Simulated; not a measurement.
# ZrRh3: stress in a strained cell, part 2 of 2

ZrRh3 is deformed so: equal xx and yy strain of -1 %. What stress and forces result, by LAPW, PAW and all-electron datasets made for the crystal?

DFT PBEsol; a database cell (COD). «Crystal datasets» are all-electron PAW datasets made for this crystal. Earlier steps stand in the parts before.

## (5) Datasets made for this crystal

Contents of input.yaml:

```yaml
crystal:
  lattice:
    - [3.8808, 0.0, 0.0]
    - [0.0, 3.8808, 0.0]
    - [0.0, 0.0, 3.92]
  atoms:
    - { symbol: Zr, position: [0.0, 0.0, 0.0] }
    - { symbol: Rh, position: [0.0, 0.5, 0.5] }
    - { symbol: Rh, position: [0.5, 0.0, 0.5] }
    - { symbol: Rh, position: [0.5, 0.5, 0.0] }
kpoints:
  mp_grid: { grid: [9, 9, 9] }
scf:
  occupations: { method: fermi_dirac, width: 0.08 }
hamiltonian:
  xc: pbesol
  pseudopotentials: { kind: all_electron, datasets: crystal }
output:
  forces: true
  stress: true
  eigenvalues: true
  efg: { contact_densities: true }
```

Run with:

```console
$ dft run input.yaml --threads 1 --pin off --max-ram 4096MiB --backend cpu --events-out ev --progress --plain --runs-dir out
```

What it wrote:

```text
hamiltonian.pseudopotentials.datasets: crystal makes datasets for this crystal and solves the spheres of its atoms anew in each pass: cutoff 260.0 eV, the density's 1040.0 eV; for an error of 0.50 meV an atom under PBE, 2.0 meV for the cell; an energy difference from a run of another recipe may be off by several times the error for the cell, under r2SCAN by more, where some 0.1 meV an atom stays at smaller errors; Zr in spheres of 1.371 Å, 12 of its electrons in bands; Rh in spheres of 1.371 Å, 17 of its electrons in bands
band count auto-derived: 41 (N_el = 63.0; filled up to band 32; 38 by the electrons, moments and atoms)
Zr, Rh: output.efg is read without spin–orbit coupling, which moves field gradients at and beside such atoms by some per cent and up to a factor of two; PAW files take it under magnetization.noncollinear and magnetization.spin_orbit
Engine: dft
Pseudopotentials: kind: all_electron
Pseudopotential: Zr, paw, valence charge 12, recommended cutoff 260 eV (normal), Koelling and Harmon's equation, gaussian nucleus
Pseudopotential: Rh, paw, valence charge 17, recommended cutoff 260 eV (normal), Koelling and Harmon's equation, gaussian nucleus
Functional definition: PBEsol
  exchange = pbesol_x
  correlation = pbesol_c
Crystal: 4 atoms, lattice volume = 59.038 Å³
Basis set: ecut = 260 eV, 587 PW (Γ), exchange–correlation on 48×48×48 points (8 copies of the dense FFT grid, shifted against one another)
Bands: 41, of which v1, the nominal top of the filled ones, is band 32 counted from 1 (31 counted from 0)
Symmetry: 16 space group operations
Space group: P4/mmm (ITA 123), of the structure as read, at distance tolerance 3.9e-5 Å
k-points: 75 of 729
Non-local potential: Zr, projectors of the file, l = 0: 2, l = 1: 2, l = 2: 2
Non-local potential: Rh, projectors of the file, l = 0: 3, l = 1: 2, l = 2: 2
PAW form: soft (Blöchl's): semilocal exchange-correlation on the pseudo side does not see the compensation charge
PAW one-centre angular grid: Zr, 590 points (default); XC on its mesh's 1891 points in the sphere
PAW one-centre angular grid: Rh, 590 points (default); XC on its mesh's 1877 points in the sphere
Initial density: superposition of atomic densities (neutral atoms: chi_scale 0, normalization atom)
Initial wavefunctions: pseudopotential atomic-orbital guess
Functional: x = pbesol(κ = 0.804, μ = 0.12345679012345678), c = pbesol(β = 0.046)
iter 1 solved again at ethr=2.57e-2 eV; its pass at ethr=1.00e-1 eV (dr2=1.62e1 eV) is discarded
SCF iter   1: F=—  HF=-488247.015278 eV  |F-HF|=—  |Δ(HF+E_count)|=         —  Δρ=1.56e-1  dr2=1.69e1  ethr=2.57e-2  ⟨swp⟩=2.1  Hψ=14903  notcnv=0
preconditioner: auto → Kerker (q_TF=auto, 2.758 Å⁻¹)  [metal: Δε(μ)=0.012 eV  Ē_g=10.897 eV  σ=0.080 eV  W_gap=0.04  n_scr=18 (ndim 8)  ℏωp=29.4 eV  f_vac=0.000  D(μ)=2.95/eV (n_scr^D=26)]
iter 2 solved again at ethr=1.71e-3 eV; its pass at ethr=2.57e-2 eV (dr2=1.08e0 eV) is discarded
SCF iter   2: F=—  HF=-488244.620388 eV  |F-HF|=—  |Δ(HF+E_count)|=    2.39e0  Δρ=4.37e-2  dr2=1.07e0  ethr=1.71e-3  ⟨swp⟩=2.6  Hψ=12320  notcnv=0  defer=1
SCF iter   3: F=—  HF=-488244.114974 eV  |F-HF|=—  |Δ(HF+E_count)|=   5.05e-1  Δρ=1.89e-2  dr2=2.14e-1  ethr=1.70e-3  ⟨swp⟩=2.0  Hψ=6122  notcnv=0  defer=1
SCF iter   4: F=—  HF=-488244.267764 eV  |F-HF|=—  |Δ(HF+E_count)|=   1.53e-1  Δρ=2.32e-2  dr2=4.49e-1  ethr=3.39e-4  ⟨swp⟩=3.0  Hψ=8247  notcnv=0
SCF iter   5: F=—  HF=-488244.259843 eV  |F-HF|=—  |Δ(HF+E_count)|=   7.92e-3  Δρ=5.84e-3  dr2=2.88e-2  ethr=3.39e-4  ⟨swp⟩=3.0  Hψ=6527  notcnv=0
SCF iter   6: F=—  HF=-488244.260816 eV  |F-HF|=—  |Δ(HF+E_count)|=   9.73e-4  Δρ=5.66e-3  dr2=2.61e-2  ethr=4.57e-5  ⟨swp⟩=3.0  Hψ=6404  notcnv=0
SCF iter   7: F=—  HF=-488244.259881 eV  |F-HF|=—  |Δ(HF+E_count)|=   9.34e-4  Δρ=2.66e-3  dr2=6.07e-3  ethr=4.15e-5  ⟨swp⟩=2.0  Hψ=5512  notcnv=0
SCF iter   8: F=—  HF=-488244.263401 eV  |F-HF|=—  |Δ(HF+E_count)|=   3.52e-3  Δρ=5.04e-4  dr2=1.12e-4  ethr=9.63e-6  ⟨swp⟩=2.0  Hψ=5512  notcnv=0
SCF iter   9: F=—  HF=-488244.263386 eV  |F-HF|=—  |Δ(HF+E_count)|=   1.42e-5  Δρ=1.75e-4  dr2=1.69e-5  ethr=1.77e-7  ⟨swp⟩=3.0  Hψ=6969  notcnv=0
SCF iter  10: F=—  HF=-488244.263386 eV  |F-HF|=—  |Δ(HF+E_count)|=   3.63e-7  Δρ=9.54e-5  dr2=7.32e-6  ethr=2.69e-8  ⟨swp⟩=3.0  Hψ=6288  notcnv=0
SCF iter  11: F=—  HF=-488244.263385 eV  |F-HF|=—  |Δ(HF+E_count)|=   4.79e-7  Δρ=5.45e-5  dr2=2.43e-6  ethr=1.16e-8  ⟨swp⟩=2.0  Hψ=5511  notcnv=0
SCF iter  12: F=-488244.263385 eV  HF=-488244.263385 eV  |F-HF|=1.95e-8  |Δ(HF+E_count)|=   3.19e-7  Δρ=4.73e-6  dr2=1.60e-8  ethr=3.85e-9  ⟨swp⟩=2.3  Hψ=5536  notcnv=0
SCF 1 converged in 12 iterations: F = -488244.263389 eV  dr2 = 1.60e-8
  Residual-converged pass: ⟨swp⟩=3.9  Hψ=7632  notcnv=0  max |occ|·‖R‖ = 6.6e-6 eV (tolerance 6.7e-6 eV)  dr2=1.68e-8  dr2_onsite=1.34e-8  max |Δocc| = 4.6e-10
SCF converged after 12 iterations
Free energy (F): -488244.263389 eV
Harris-Foulkes:  -488244.263389 eV  (|F-HF|=1.95e-8)
Internal energy: -488244.194081 eV  (E = F + TS)
E sigma→0 (E₀):  -488244.228735 eV
Entropy (-TS):   -0.069308 eV (-17.327 meV/atom)
Past the cutoff: the bands carry plane waves up to 1.75 times it, of which those up to 1.5 times it add -0.000573 eV an atom, each by itself; the spheres take 0.000391 eV an atom off the energy for waves past 1.75 times it
By the cutoff:   a pressure is off by up to 0.009 GPa (1.2 times the spheres' own share and the shells' term, over an atom's volume, and 0.004 GPa: a bound that held against runs at twice the plane waves)
Past the cutoffs: a stress includes 0.0005 GPa for waves and charges beyond them, in addition to the slope of what the spheres take
In the spheres:  the bands' charges fall short by 1.0e-6 e at most (sound up to 1e-3)
Fermi energy:    23.062244 eV
--- Per-component energies (eV) ---
  The terms above E_closure are by the made datasets' own strengths, without shells solved beside the bands.
--- Forces (eV/Å), atoms counted from 1 ---
  atom   1  Zr    -0.00000000     0.00000000     0.00000000
  atom   2  Rh    -0.00000000     0.00000000     0.00000000
  atom   3  Rh    -0.00000000    -0.00000000    -0.00000000
  atom   4  Rh    -0.00000000    -0.00000000    -0.00000000
  max |Σ_I F_I| component: 4.26e-29 eV/Å
--- Stress (GPa, compression-positive) ---
        2.665796      -0.000000      -0.000000
       -0.000000       2.665796      -0.000000
       -0.000000      -0.000000       0.970589
  P = ⅓ Tr σ = 2.1007 GPa (21.007 kbar)
--- PAW observables at the nuclei: V_zz in 10²¹ V/m², potentials from the cell's mean, atoms counted from 1 ---
  atom   1  Zr V_zz =    -0.080090   η = 0.0000   by run symmetry: allowed
            electrostatic potential = -5934.341356 V   contact ρ = 489794.488974 e/Å³
  atom   2  Rh V_zz =    -4.076085   η = 0.0425   by run symmetry: allowed
            electrostatic potential = -7026.829434 V   contact ρ = 788710.276338 e/Å³
  atom   3  Rh V_zz =    -4.076085   η = 0.0425   by run symmetry: allowed
            electrostatic potential = -7026.829434 V   contact ρ = 788710.276357 e/Å³
  atom   4  Rh V_zz =    -4.520159   η = 0.0000   by run symmetry: allowed
            electrostatic potential = -7026.822052 V   contact ρ = 788710.499117 e/Å³
--- Band table (eV; the first three rows and the last of 75) ---
  k-point 0: bands = ["-55.1503", "-55.0694", "-55.0609", "-25.1283", "-23.2335", "-23.2335", "-23.2334", "-23.0072", "-23.0072", "-23.0005", "-22.8309", "-22.8260", "-22.8260", "-3.2358", "-3.2339", "-3.2339", "15.9525", "17.4182", "17.4261", "17.7223", "17.9686", "17.9686", "17.9795", "20.8317", "20.9316", "20.9316", "22.7346", "22.8427", "23.7112", "24.1719", "24.1719", "24.2487", "26.7967", "26.9629", "26.9963", "26.9963", "27.0048"]
  k-point 1: bands = ["-55.1480", "-55.0716", "-55.0609", "-25.1318", "-23.2267", "-23.2267", "-23.2192", "-23.0098", "-23.0098", "-23.0011", "-22.8414", "-22.8304", "-22.8304", "-3.2514", "-3.2367", "-3.2367", "16.1213", "17.5371", "17.5411", "17.8207", "18.0447", "18.0825", "18.0825", "20.7290", "21.0040", "21.0040", "22.6157", "22.8575", "23.5837", "23.7264", "23.7264", "24.2491", "25.8374", "26.7500", "26.7500", "26.8674", "27.2770"]
  k-point 2: bands = ["-55.1415", "-55.0781", "-55.0609", "-25.1407", "-23.2077", "-23.2077", "-23.1794", "-23.0179", "-23.0179", "-23.0028", "-22.8720", "-22.8415", "-22.8415", "-3.2906", "-3.2438", "-3.2438", "16.6029", "17.8308", "17.8882", "18.0983", "18.2343", "18.4188", "18.4188", "20.4456", "21.1972", "21.1972", "22.2911", "22.7900", "22.7900", "22.8651", "23.2381", "24.2500", "24.4260", "26.0986", "26.0986", "26.5380", "27.0716"]
  k-point 74: bands = ["-55.0994", "-55.0908", "-55.0892", "-25.1218", "-23.3196", "-23.2147", "-23.2141", "-23.2112", "-22.8791", "-22.8776", "-22.8628", "-22.8366", "-22.8211", "-3.2994", "-3.2950", "-3.2898", "17.7235", "17.7766", "17.7773", "18.1808", "20.2220", "20.2560", "20.3690", "20.8366", "20.9676", "21.0132", "21.2753", "21.3955", "23.2824", "23.3014", "23.3704", "23.7915", "24.5305", "25.0732", "25.0763", "26.3828", "26.4169"]
```

Wall time 51 s (1 thread of Arm Neoverse V1, shared host); peak memory 0.95 GiB.

This run gives: pressure 2.10 GPa; no gap; Vzz Zr1 -0.08 (η = 0.00), Rh2 -4.08 (η = 0.04), Rh4 -4.52 (η = 0.00) (10²¹ V/m²).

## (6) Stress and forces compared

Stress (GPa, compression positive):

| method | xx | yy | zz | yz | xz | xy |
| --- | --- | --- | --- | --- | --- | --- |
| LAPW | 2.66 | 2.66 | 0.97 | 0.00 | 0.00 | 0.00 |
| PAW | 2.66 | 2.66 | 0.97 | 0.00 | 0.00 | 0.00 |
| crystal datasets | 2.67 | 2.67 | 0.97 | 0.00 | 0.00 | 0.00 |

```
          method  pressure (GPa)  Vzz Zr1 (10²¹ V/m²)  Vzz Rh2 (10²¹ V/m²)  Vzz Rh4 (10²¹ V/m²)  SCF cycles, by the record's count
            LAPW            2.10                    –                    –                    –                                 12
             PAW            2.10                -0.08                -4.05                -4.48                                  6
crystal datasets            2.10                -0.08                -4.08                -4.52                                 12
```

## (7) Outcome

This closing draws on all 2 parts.

| quantity | value |
| --- | --- |
| pressure | LAPW 2.10, PAW 2.10, crystal datasets 2.10 GPa |
| largest shear or deviatoric stress (LAPW) | 1.13 GPa |

The largest part of the stress beyond the pressure is 1.13 GPa in size, in the zz component; the atoms are carried along and not relaxed. No run of the undeformed cell stands beside it, so pressure and stress hold what the given cell had before the change, as far as its symmetry allows. PAW: stress within 0.01 GPa of LAPW. Crystal datasets: stress within 0.01 GPa of LAPW.
